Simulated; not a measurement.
**C₂H₇NSSi: a spread of methods and bases**

How do the results and run time of C₂H₇NSSi respond when the settings are drawn wide?

The runs use an electronic-structure code, Gaussian basis; the settings change from run to run.

## Step 1: The molecule

An earlier PBE0-D4 in a triple-zeta def2 set relaxation fixed the geometry.

SMILES `N=C([SiH3])CS`, 12 atoms, charge 0, spin multiplicity 1.

Atoms are counted from 1 here; the program's logs count them from 0.

Bond lengths: N1–C2 1.266 Å, N1–H6 1.030 Å, C2–Si3 1.898 Å, C2–C4 1.516 Å, Si3–H7 1.489 Å, Si3–H8 1.489 Å, Si3–H9 1.479 Å, C4–S5 1.805 Å, C4–H10 1.093 Å, C4–H11 1.095 Å, S5–H12 1.343 Å. Angles: C2–N1–H6 109.9°, N1–C2–Si3 117.1°, N1–C2–C4 125.6°, Si3–C2–C4 117.3°, C2–Si3–H7 108.9°, C2–Si3–H8 109.1°, C2–Si3–H9 109.8°, H7–Si3–H8 107.5°, H7–Si3–H9 110.7°, H8–Si3–H9 110.7°, C2–C4–S5 116.1°, C2–C4–H10 110.0°, C2–C4–H11 108.9°, S5–C4–H10 109.9°, S5–C4–H11 105.5°, H10–C4–H11 105.8°, C4–S5–H12 96.8°.

## Step 2: RPBE/pcseg-2

This run has D4 dispersion.

in.yaml reads:

```yaml
crystal:
  periodic: [false, false, false]
  atoms:
    - {symbol: N, position_ang: [-1.316075, 0.345572, 1.005171]}
    - {symbol: C, position_ang: [-0.344536, -0.065453, 0.305110]}
    - {symbol: Si, position_ang: [0.663854, -1.518154, 0.994523]}
    - {symbol: C, position_ang: [0.080622, 0.501000, -1.034743]}
    - {symbol: S, position_ang: [-0.842643, 1.938269, -1.619100]}
    - {symbol: H, position_ang: [-1.786829, 1.127351, 0.527883]}
    - {symbol: H, position_ang: [2.069106, -1.073497, 1.205236]}
    - {symbol: H, position_ang: [0.687914, -2.616062, -0.010876]}
    - {symbol: H, position_ang: [0.067124, -1.984838, 2.264841]}
    - {symbol: H, position_ang: [1.150154, 0.726348, -1.023021]}
    - {symbol: H, position_ang: [-0.054565, -0.266637, -1.803652]}
    - {symbol: H, position_ang: [-0.297224, 2.830901, -0.777272]}
basis:
  gaussian: {orbitals: pcseg-2}
hamiltonian: {xc: {name: RPBE}, dispersion: d4}
output: {forces: true}
```

The run is started by

```
$ dft run in.yaml --threads 4 --pin off --events-out ev --progress --plain --max-ram 10444MiB
```

What it wrote (excerpt; [...] marks lines left out):

```text
Functional definition: RPBE
  name "RPBE"
  cite "Hammer, Hansen & Nørskov, Phys. Rev. B 59, 7413 (1999) doi:10.1103/PhysRevB.59.7413"
  cite "Perdew, Burke & Ernzerhof, Phys. Rev. Lett. 77, 3865 (1996) doi:10.1103/PhysRevLett.77.3865"
[...]
1344 factors; their error is unknown
[...]
mean field -22391.16044068 eV, -822.8599689212 hartree, gradient 2.5e-5 eV, S^2 0.000000; 0 other end points of the search recorded, 0 dependent functions left out
[...]
reference -22391.16049967 eV, -822.8599710892 hartree; 28, 28 occupied and 228, 228 virtual orbitals, 1344 factors
Total energy: -22392.20267051 eV, -822.8982701612 hartree
Atom 0 at    -1.316075     0.345572     1.005171 Å, force    -0.691000     0.082646     0.787946 eV/Å
Atom 1 at    -0.344536    -0.065453     0.305110 Å, force     0.544135    -0.281506    -0.320434 eV/Å
Atom 2 at     0.663854    -1.518154     0.994523 Å, force     0.047082    -0.058193     0.014573 eV/Å
Atom 3 at     0.080622     0.501000    -1.034743 Å, force     0.199805    -0.108261    -0.065370 eV/Å
Atom 4 at    -0.842643     1.938269    -1.619100 Å, force    -0.377131     0.171945    -0.360345 eV/Å
Atom 5 at    -1.786829     1.127351     0.527883 Å, force    -0.170121     0.279246    -0.155383 eV/Å
Atom 6 at     2.069106    -1.073497     1.205236 Å, force     0.167511     0.047943     0.025636 eV/Å
Atom 7 at     0.687914    -2.616062    -0.010876 Å, force     0.007528    -0.131029    -0.117626 eV/Å
Atom 8 at     0.067124    -1.984838     2.264841 Å, force    -0.065231    -0.059742     0.151320 eV/Å
Atom 9 at     1.150154     0.726348    -1.023021 Å, force     0.229695     0.026738    -0.004294 eV/Å
Atom 10 at    -0.054565    -0.266637    -1.803652 Å, force    -0.017049    -0.155832    -0.157334 eV/Å
Atom 11 at    -0.297224     2.830901    -0.777272 Å, force     0.124775     0.186045     0.201312 eV/Å
Dipole moment:     0.328320     0.056418    -0.218309 e Å
```

Wall time 2.4 s (4 threads of Arm Neoverse V2, shared host); peak memory 0.33 GiB.

Largest force 1.051 eV/Å, dipole 1.91 D.

## Step 3: SPW92/pcseg-2

in.yaml: that of step 2 with these lines changed.

```diff
@@ -17,3 +17,2 @@
   gaussian: {orbitals: pcseg-2}
-hamiltonian: {xc: {name: RPBE}, dispersion: d4}
-output: {forces: true}
+hamiltonian: {xc: {name: SPW92}}
```

Same command.

What it wrote:

```text
Functional definition: SPW92
  name "SPW92"
  cite "Dirac, Proc. Camb. Phil. Soc. 26, 376 (1930) doi:10.1017/S0305004100016108"
  cite "Slater, Phys. Rev. 81, 385 (1951) doi:10.1103/PhysRev.81.385"
  cite "Perdew & Wang, Phys. Rev. B 45, 13244 (1992) doi:10.1103/PhysRevB.45.13244"
  exchange = slater_x
  correlation = pw_c
1344 factors; their error is unknown
mean field evaluation 1: about -22278.0473 eV, gradient 7.5e1 eV
mean field evaluation 2: about -22188.7460 eV, gradient 1.6e2 eV
mean field evaluation 4: about -22290.2486 eV, gradient 2.0e1 eV
mean field evaluation 8: about -22291.2044 eV, gradient 2.4e-1 eV
mean field evaluation 16: about -22291.1343 eV, gradient 7.3e-4 eV
mean field -22291.13426698 eV, -819.1840748380 hartree, gradient 3.4e-5 eV, S^2 0.000000; 0 other end points of the search recorded, 0 dependent functions left out
reference -22291.13432205 eV, -819.1840768618 hartree; 28, 28 occupied and 228, 228 virtual orbitals, 1344 factors
Total energy: -22291.13432205 eV, -819.1840768618 hartree
```

Wall time 1.1 s (4 threads of Arm Neoverse V2, shared host); peak memory 0.33 GiB.

## Step 4: wB97X/def2-TZVP

This run has the search for lower states set to full.

in.yaml: that of step 3 with these lines changed.

```diff
@@ -16,3 +16,5 @@
 basis:
-  gaussian: {orbitals: pcseg-2}
-hamiltonian: {xc: {name: SPW92}}
+  gaussian: {orbitals: def2-TZVP}
+hamiltonian: {xc: {name: wB97X}}
+scf: {lower_state_search: full}
+output: {forces: true}
```

Same command.

What it wrote (excerpt; [...] marks lines left out):

```text
Functional definition: wB97X
  name "wB97X"
  cite "Chai & Head-Gordon, J. Chem. Phys. 128, 084106 (2008) doi:10.1063/1.2834918"
  cite "Becke, J. Chem. Phys. 107, 8554 (1997) doi:10.1063/1.475007"
[...]
  # The coefficients of nought are those of the uniform gas.
[...]
      + exact_x_lr(omega)
[...]
      + integral(e_c_pw_opposite_spin*poly(b97_u_opposite, 1, cos1, cos2, cos3, cos4))
1346 factors; their error is unknown
351 factors; integrals over basis functions are off by at most 1.3e-5 eV
[...]
mean field -22391.11675446 eV, -822.8583634822 hartree, gradient 4.3e-5 eV, S^2 0.000000; 0 other end points of the search recorded, 0 dependent functions left out
[...]
reference -22391.11671644 eV, -822.8583620850 hartree; 28, 28 occupied and 181, 181 virtual orbitals, 1346 factors
Total energy: -22391.11671644 eV, -822.8583620850 hartree
[...]
Atom 2 at     0.663854    -1.518154     0.994523 Å, force     0.039399    -0.062118     0.041909 eV/Å
Atom 3 at     0.080622     0.501000    -1.034743 Å, force    -0.008613     0.080521    -0.171397 eV/Å
Atom 4 at    -0.842643     1.938269    -1.619100 Å, force     0.112196     0.076775     0.061091 eV/Å
Atom 5 at    -1.786829     1.127351     0.527883 Å, force     0.018648    -0.096582     0.103633 eV/Å
Atom 6 at     2.069106    -1.073497     1.205236 Å, force    -0.071090    -0.015165    -0.011534 eV/Å
Atom 7 at     0.687914    -2.616062    -0.010876 Å, force    -0.007123     0.057718     0.043423 eV/Å
Atom 8 at     0.067124    -1.984838     2.264841 Å, force     0.029677     0.026324    -0.067283 eV/Å
Atom 9 at     1.150154     0.726348    -1.023021 Å, force    -0.043090    -0.005481     0.015770 eV/Å
Atom 10 at    -0.054565    -0.266637    -1.803652 Å, force     0.003346     0.017464     0.044202 eV/Å
Atom 11 at    -0.297224     2.830901    -0.777272 Å, force    -0.058888    -0.074054    -0.088011 eV/Å
Dipole moment:     0.348387     0.051448    -0.224665 e Å
```

It took 7.5 s on 4 threads of Arm Neoverse V2, shared host; peak memory 0.72 GiB.

Largest force 0.190 eV/Å, dipole 2.01 D.

## Step 5: B3LYP5/ANO-RCC-VTZP

Set apart from the defaults: density fitting with def2-universal-jkfit.

in.yaml: that of step 4 with these lines changed.

```diff
@@ -16,5 +16,3 @@
 basis:
-  gaussian: {orbitals: def2-TZVP}
-hamiltonian: {xc: {name: wB97X}}
-scf: {lower_state_search: full}
-output: {forces: true}
+  gaussian: {orbitals: ANO-RCC-VTZP, fitting: {mean_field: def2-universal-jkfit}}
+hamiltonian: {xc: {name: B3LYP5}}
```

Same command.

What it wrote (excerpt; [...] marks lines left out):

```text
Functional definition: B3LYP5
  name "B3LYP5"
  cite "Stephens, Devlin, Chabalowski & Frisch, J. Phys. Chem. 98, 11623 (1994) doi:10.1021/j100096a001"
  cite "Becke, Phys. Rev. A 38, 3098 (1988) doi:10.1103/PhysRevA.38.3098"
  cite "Lee, Yang & Parr, Phys. Rev. B 37, 785 (1988) doi:10.1103/PhysRevB.37.785"
  cite "Vosko, Wilk & Nusair, Can. J. Phys. 58, 1200 (1980) doi:10.1139/p80-159"
[...]
609 factors; integrals over basis functions are off by at most 5.7e-1 eV
[...]
mean field -22436.14459371 eV, -824.5131060537 hartree, gradient 4.3e-5 eV, S^2 0.000000; 0 other end points of the search recorded, 0 dependent functions left out
reference -22436.14492005 eV, -824.5131180467 hartree; 28, 28 occupied and 228, 228 virtual orbitals, 609 factors
Total energy: -22436.14492005 eV, -824.5131180467 hartree
Relativity: scalar
```

Run time: 4 s. Hardware: 4 threads of Arm Neoverse V2, shared host; peak memory 0.49 GiB.

## Step 6: wPBEh/cc-pVDZ

Set apart from the defaults: charge -1, multiplicity 2, finite nuclei.

in.yaml: that of step 5 with these lines changed.

```diff
@@ -16,3 +16,6 @@
 basis:
-  gaussian: {orbitals: ANO-RCC-VTZP, fitting: {mean_field: def2-universal-jkfit}}
-hamiltonian: {xc: {name: B3LYP5}}
+  gaussian: {orbitals: cc-pVDZ, nuclear_model: gaussian}
+total_charge: -1
+magnetization: {spin_polarized: true, initial_magnetization: 1}
+hamiltonian: {xc: {name: wPBEh}}
+output: {forces: true}
```

The command is unchanged.

What it wrote (excerpt; [...] marks lines left out):

```text
Functional definition: wPBEh
  name "wPBEh"
  cite "Heyd, Scuseria & Ernzerhof, J. Chem. Phys. 118, 8207 (2003) doi:10.1063/1.1564060"
  cite "Krukau, Vydrov, Izmaylov & Scuseria, J. Chem. Phys. 125, 224106 (2006) doi:10.1063/1.2404663"
  cite "Heyd & Scuseria, J. Chem. Phys. 120, 7274 (2004) doi:10.1063/1.1668634"
  cite "Ernzerhof & Perdew, J. Chem. Phys. 109, 3313 (1998) doi:10.1063/1.476928"
  cite "Perdew, Burke & Ernzerhof, Phys. Rev. Lett. 77, 3865 (1996) doi:10.1103/PhysRevLett.77.3865"
  parent pbe
[...]
1079 factors; integrals over basis functions are off by at most 1.1e-3 eV
104 factors; integrals over basis functions are off by at most 5.2e-7 eV
[...]
mean field -22378.56230234 eV, -822.3969958768 hartree, gradient 2.7e-5 eV, S^2 0.753462; 9 other end points of the search recorded, 0 dependent functions left out
[...]
Atom 2 at     0.663854    -1.518154     0.994523 Å, force    -1.407731     2.206136    -1.029822 eV/Å
Atom 3 at     0.080622     0.501000    -1.034743 Å, force     0.214734    -0.692834     0.868013 eV/Å
Atom 4 at    -0.842643     1.938269    -1.619100 Å, force    -0.331292    -0.127343    -0.839692 eV/Å
Atom 5 at    -1.786829     1.127351     0.527883 Å, force     0.000099     0.039965    -0.042831 eV/Å
Atom 6 at     2.069106    -1.073497     1.205236 Å, force     1.015782    -0.442673     0.179369 eV/Å
Atom 7 at     0.687914    -2.616062    -0.010876 Å, force     0.532334    -0.961872    -0.332305 eV/Å
Atom 8 at     0.067124    -1.984838     2.264841 Å, force    -0.024377    -0.264449     0.414428 eV/Å
Atom 9 at     1.150154     0.726348    -1.023021 Å, force     0.369411     0.214476    -0.295525 eV/Å
Atom 10 at    -0.054565    -0.266637    -1.803652 Å, force    -0.168483    -0.185162    -0.882701 eV/Å
Atom 11 at    -0.297224     2.830901    -0.777272 Å, force     0.276411     0.500454     0.523674 eV/Å
Dipole moment:     0.272551     0.383517    -0.566203 e Å
```

Wall time 6 s (4 threads of Arm Neoverse V2, shared host); peak memory 0.44 GiB.

Largest force 5.741 eV/Å, ⟨S²⟩ 0.753.

## Step 7: PBEsol/def2-TZVP

in.yaml: that of step 6 with these lines changed.

```diff
@@ -16,6 +16,3 @@
 basis:
-  gaussian: {orbitals: cc-pVDZ, nuclear_model: gaussian}
-total_charge: -1
-magnetization: {spin_polarized: true, initial_magnetization: 1}
-hamiltonian: {xc: {name: wPBEh}}
-output: {forces: true}
+  gaussian: {orbitals: def2-TZVP}
+hamiltonian: {xc: {name: PBEsol}}
```

Launched as before.

What it wrote:

```text
Functional definition: PBEsol
  name "PBEsol"
  cite "Perdew et al., Phys. Rev. Lett. 100, 136406 (2008) doi:10.1103/PhysRevLett.100.136406"
  cite "Perdew, Burke & Ernzerhof, Phys. Rev. Lett. 77, 3865 (1996) doi:10.1103/PhysRevLett.77.3865"
  parent pbesol
  exchange = pbesol_x
  correlation = pbesol_c
1336 factors; their error is unknown
mean field evaluation 1: about -22320.5042 eV, gradient 6.9e1 eV
mean field evaluation 2: about -22237.9141 eV, gradient 1.5e2 eV
mean field evaluation 4: about -22330.8680 eV, gradient 1.7e1 eV
mean field evaluation 8: about -22331.6651 eV, gradient 2.5e-1 eV
mean field evaluation 16: about -22331.6383 eV, gradient 3.5e-4 eV
mean field -22331.63827659 eV, -820.6725697367 hartree, gradient 3.0e-5 eV, S^2 0.000000; 0 other end points of the search recorded, 0 dependent functions left out
reference -22331.63832108 eV, -820.6725713714 hartree; 28, 28 occupied and 181, 181 virtual orbitals, 1336 factors
Total energy: -22331.63832108 eV, -820.6725713714 hartree
```

It took 1.6 s on 4 threads of Arm Neoverse V2, shared host; peak memory 0.26 GiB.

## Step 8: wB97X-V/x2c-TZVPPall

Options: unrestricted orbitals.

in.yaml: that of step 7 with these lines changed.

```diff
@@ -16,3 +16,5 @@
 basis:
-  gaussian: {orbitals: def2-TZVP}
-hamiltonian: {xc: {name: PBEsol}}
+  gaussian: {orbitals: x2c-TZVPPall}
+magnetization: {spin_polarized: true, initial_magnetization: 0}
+hamiltonian: {xc: {name: wB97X-V}}
+output: {forces: true}
```

Launched as before.

What it wrote (excerpt; [...] marks lines left out):

```text
Functional definition: wB97X-V
  name "wB97X-V"
  cite "Mardirossian & Head-Gordon, Phys. Chem. Chem. Phys. 16, 9904 (2014) doi:10.1039/C3CP54374A"
  cite "Becke, J. Chem. Phys. 107, 8554 (1997) doi:10.1063/1.475007"
  cite "Vydrov & Van Voorhis, J. Chem. Phys. 133, 244103 (2010) doi:10.1063/1.3521275"
[...]
      + integral(e_c_pw_opposite_spin*poly(b97_u_opposite, cos0, cos1)) + vv10(b, c)
1534 factors; their error is unknown
352 factors; integrals over basis functions are off by at most 1.2e-5 eV
[...]
mean field -22436.29838023 eV, -824.5187576043 hartree, gradient 6.1e-5 eV, S^2 0.000000; 0 other end points of the search recorded, 0 dependent functions left out
[...]
reference -22436.29837804 eV, -824.5187575237 hartree; 28, 28 occupied and 247, 247 virtual orbitals, 1534 factors
Total energy: -22436.29837804 eV, -824.5187575237 hartree
Relativity: scalar
[...]
Atom 2 at     0.663854    -1.518154     0.994523 Å, force     0.061746    -0.091188     0.054712 eV/Å
Atom 3 at     0.080622     0.501000    -1.034743 Å, force     0.044899     0.055394    -0.195726 eV/Å
Atom 4 at    -0.842643     1.938269    -1.619100 Å, force     0.030827     0.124728     0.018326 eV/Å
Atom 5 at    -1.786829     1.127351     0.527883 Å, force     0.016979    -0.054656     0.059409 eV/Å
Atom 6 at     2.069106    -1.073497     1.205236 Å, force    -0.053603    -0.010154    -0.007021 eV/Å
Atom 7 at     0.687914    -2.616062    -0.010876 Å, force    -0.007725     0.042511     0.032261 eV/Å
Atom 8 at     0.067124    -1.984838     2.264841 Å, force     0.021611     0.021251    -0.051606 eV/Å
Atom 9 at     1.150154     0.726348    -1.023021 Å, force     0.001455     0.002714     0.014955 eV/Å
Atom 10 at    -0.054565    -0.266637    -1.803652 Å, force    -0.001509    -0.014773     0.008572 eV/Å
Atom 11 at    -0.297224     2.830901    -0.777272 Å, force    -0.044656    -0.053520    -0.057142 eV/Å
Dipole moment:     0.339092     0.052319    -0.230834 e Å
```

Run time: 16 s. Hardware: 4 threads of Arm Neoverse V2, shared host; peak memory 1.4 GiB.

Largest force 0.240 eV/Å, dipole 1.99 D, ⟨S²⟩ 0.000.

## Step 9: r2SCANh/def2-SVPD

Set apart from the defaults: charge +1, multiplicity 2, a point charge of 2.00 e beside it, the search for lower states set to full.

in.yaml: that of step 8 with these lines changed.

```diff
@@ -16,5 +16,7 @@
 basis:
-  gaussian: {orbitals: x2c-TZVPPall}
-magnetization: {spin_polarized: true, initial_magnetization: 0}
-hamiltonian: {xc: {name: wB97X-V}}
+  gaussian: {orbitals: def2-SVPD, point_charges: [{charge: 2.00, position_ang: [5.998, -0.303, 0.495]}]}
+total_charge: 1
+magnetization: {spin_polarized: true, initial_magnetization: 1}
+hamiltonian: {xc: {name: r2SCANh}}
+scf: {lower_state_search: full}
 output: {forces: true}
```

Same command.

What it wrote (excerpt; [...] marks lines left out):

```text
Functional definition: r2SCANh
  name "r2SCANh"
  cite "Bursch, Neugebauer, Ehlert & Grimme, J. Chem. Phys. 156, 134105 (2022) doi:10.1063/5.0086040"
  cite "Furness, Kaplan, Ning, Perdew & Sun, J. Phys. Chem. Lett. 11, 8208 (2020) doi:10.1021/acs.jpclett.0c02405"
  cite "Furness, Kaplan, Ning, Perdew & Sun, J. Phys. Chem. Lett. 11, 9248 (2020) doi:10.1021/acs.jpclett.0c03077"
  parent r2scan
[...]
1459 factors; their error is unknown
[...]
mean field -22364.63654954 eV, -821.8852339004 hartree, gradient 1.9e-5 eV, S^2 0.756287; 11 other end points of the search recorded, 0 dependent functions left out
[...]
reference -22364.63658600 eV, -821.8852352405 hartree; 28, 27 occupied and 139, 140 virtual orbitals, 1459 factors
Total energy: -22364.63658600 eV, -821.8852352405 hartree
Atom 0 at    -1.316075     0.345572     1.005171 Å, force     1.489725     0.043980    -2.119390 eV/Å
[...]
Atom 2 at     0.663854    -1.518154     0.994523 Å, force    -0.057495    -1.479980     0.489353 eV/Å
Atom 3 at     0.080622     0.501000    -1.034743 Å, force    -0.230261     1.009085    -1.530659 eV/Å
Atom 4 at    -0.842643     1.938269    -1.619100 Å, force     0.243510    -0.481471    -0.647478 eV/Å
Atom 5 at    -1.786829     1.127351     0.527883 Å, force    -0.779213    -0.315775     1.329889 eV/Å
Atom 6 at     2.069106    -1.073497     1.205236 Å, force     0.274726     0.368657    -0.099526 eV/Å
Atom 7 at     0.687914    -2.616062    -0.010876 Å, force     0.007468     0.219671    -0.163050 eV/Å
Atom 8 at     0.067124    -1.984838     2.264841 Å, force     0.018293     0.225879     0.004303 eV/Å
Atom 9 at     1.150154     0.726348    -1.023021 Å, force     0.164132     0.152471     0.279392 eV/Å
Atom 10 at    -0.054565    -0.266637    -1.803652 Å, force    -0.186587    -0.252974    -0.094963 eV/Å
Atom 11 at    -0.297224     2.830901    -0.777272 Å, force     0.188595     0.357880     0.201815 eV/Å
Dipole moment:    -0.438785     0.533538    -0.441986 e Å
```

It took 31 s on 4 threads of Arm Neoverse V2, shared host; peak memory 0.84 GiB.

Largest force 2.750 eV/Å, ⟨S²⟩ 0.756.

## Step 10: B2GP-PLYP/aug-cc-pVTZ

in.yaml: that of step 9 with these lines changed.

```diff
@@ -16,7 +16,3 @@
 basis:
-  gaussian: {orbitals: def2-SVPD, point_charges: [{charge: 2.00, position_ang: [5.998, -0.303, 0.495]}]}
-total_charge: 1
-magnetization: {spin_polarized: true, initial_magnetization: 1}
-hamiltonian: {xc: {name: r2SCANh}}
-scf: {lower_state_search: full}
-output: {forces: true}
+  gaussian: {orbitals: aug-cc-pVTZ}
+hamiltonian: {xc: {name: B2GP-PLYP}}
```

Same command.

What it wrote (excerpt; [...] marks lines left out):

```text
Functional definition: B2GP-PLYP
  name "B2GP-PLYP"
  cite "Karton, Tarnopolsky, Lamère, Schatz & Martin, J. Phys. Chem. A 112, 12868 (2008) doi:10.1021/jp801805p"
  cite "Becke, Phys. Rev. A 38, 3098 (1988) doi:10.1103/PhysRevA.38.3098"
  cite "Lee, Yang & Parr, Phys. Rev. B 37, 785 (1988) doi:10.1103/PhysRevB.37.785"
[...]
2239 factors; integrals over basis functions are off by at most 1.1e-3 eV
[...]
mean field -22369.92212794 eV, -822.0794753240 hartree, gradient 3.0e-6 eV, S^2 0.000000; 0 other end points of the search recorded, 0 dependent functions left out
13 core orbitals not correlated: weight in the atoms' cores, before any rotation towards them, 1.000 or more for the frozen orbitals, at most 0.000 for the correlated occupied ones
reference -22369.92228733 eV, -822.0794811815 hartree; 15, 15 occupied and 371, 371 virtual orbitals, 2239 factors
second order -27.00622920 eV of doubles, -0.00000000 eV of singles
Total energy: -22379.64452984 eV, -822.4367670038 hartree
```

Wall time 16 s (4 threads of Arm Neoverse V2, shared host); peak memory 2.2 GiB.

## Step 11: The runs in one table

| level | charge | multiplicity | geometry | functions | energy (eV) | time |
| --- | --- | --- | --- | --- | --- | --- |
| RPBE/pcseg-2 | 0 | 1 | relaxed | 256 | -22392.203 | 2.4 s |
| SPW92/pcseg-2 | 0 | 1 | relaxed | 256 | -22291.134 | 1.1 s |
| wB97X/def2-TZVP | 0 | 1 | relaxed | 209 | -22391.117 | 7.5 s |
| B3LYP5/ANO-RCC-VTZP | 0 | 1 | relaxed | 256 | -22436.145 | 4 s |
| wPBEh/cc-pVDZ | -1 | 2 | relaxed | 113 | -22378.562 | 6 s |
| PBEsol/def2-TZVP | 0 | 1 | relaxed | 209 | -22331.638 | 1.6 s |
| wB97X-V/x2c-TZVPPall | 0 | 1 | relaxed | 275 | -22436.298 | 16 s |
| r2SCANh/def2-SVPD | 1 | 2 | relaxed, point charge | 167 | -22364.637 | 31 s |
| B2GP-PLYP/aug-cc-pVTZ | 0 | 1 | relaxed | 399 | -22379.645 | 16 s |

## Step 12: Results

```
                                         quantity                    value
                                             runs                        9
                                         quickest     SPW92/pcseg-2, 1.1 s
                                          slowest  r2SCANh/def2-SVPD, 31 s
spread of total energies, same state and geometry                 145.2 eV
                  dipole, same state and geometry           1.91 to 2.01 D
```

In words: Run time spans a factor of 27, from SPW92/pcseg-2 to r2SCANh/def2-SVPD. The jobs differ in tasks and options as well as level. Total energies at one charge and spin differ by 145 eV between levels, so only differences within one level mean anything. Some of these runs are scalar-relativistic and others not, which shifts the totals of all-electron atoms past neon by several eV an atom and more; core potentials, where a basis has them, take the core out of the total altogether. At the PBE0-D4/def2-TZVP geometry and in the same state, the sound runs without point charges leave forces up to 1.05 eV/Å (RPBE/pcseg-2). At that geometry and state the dipole changes by 5 % between the lowest and highest value.
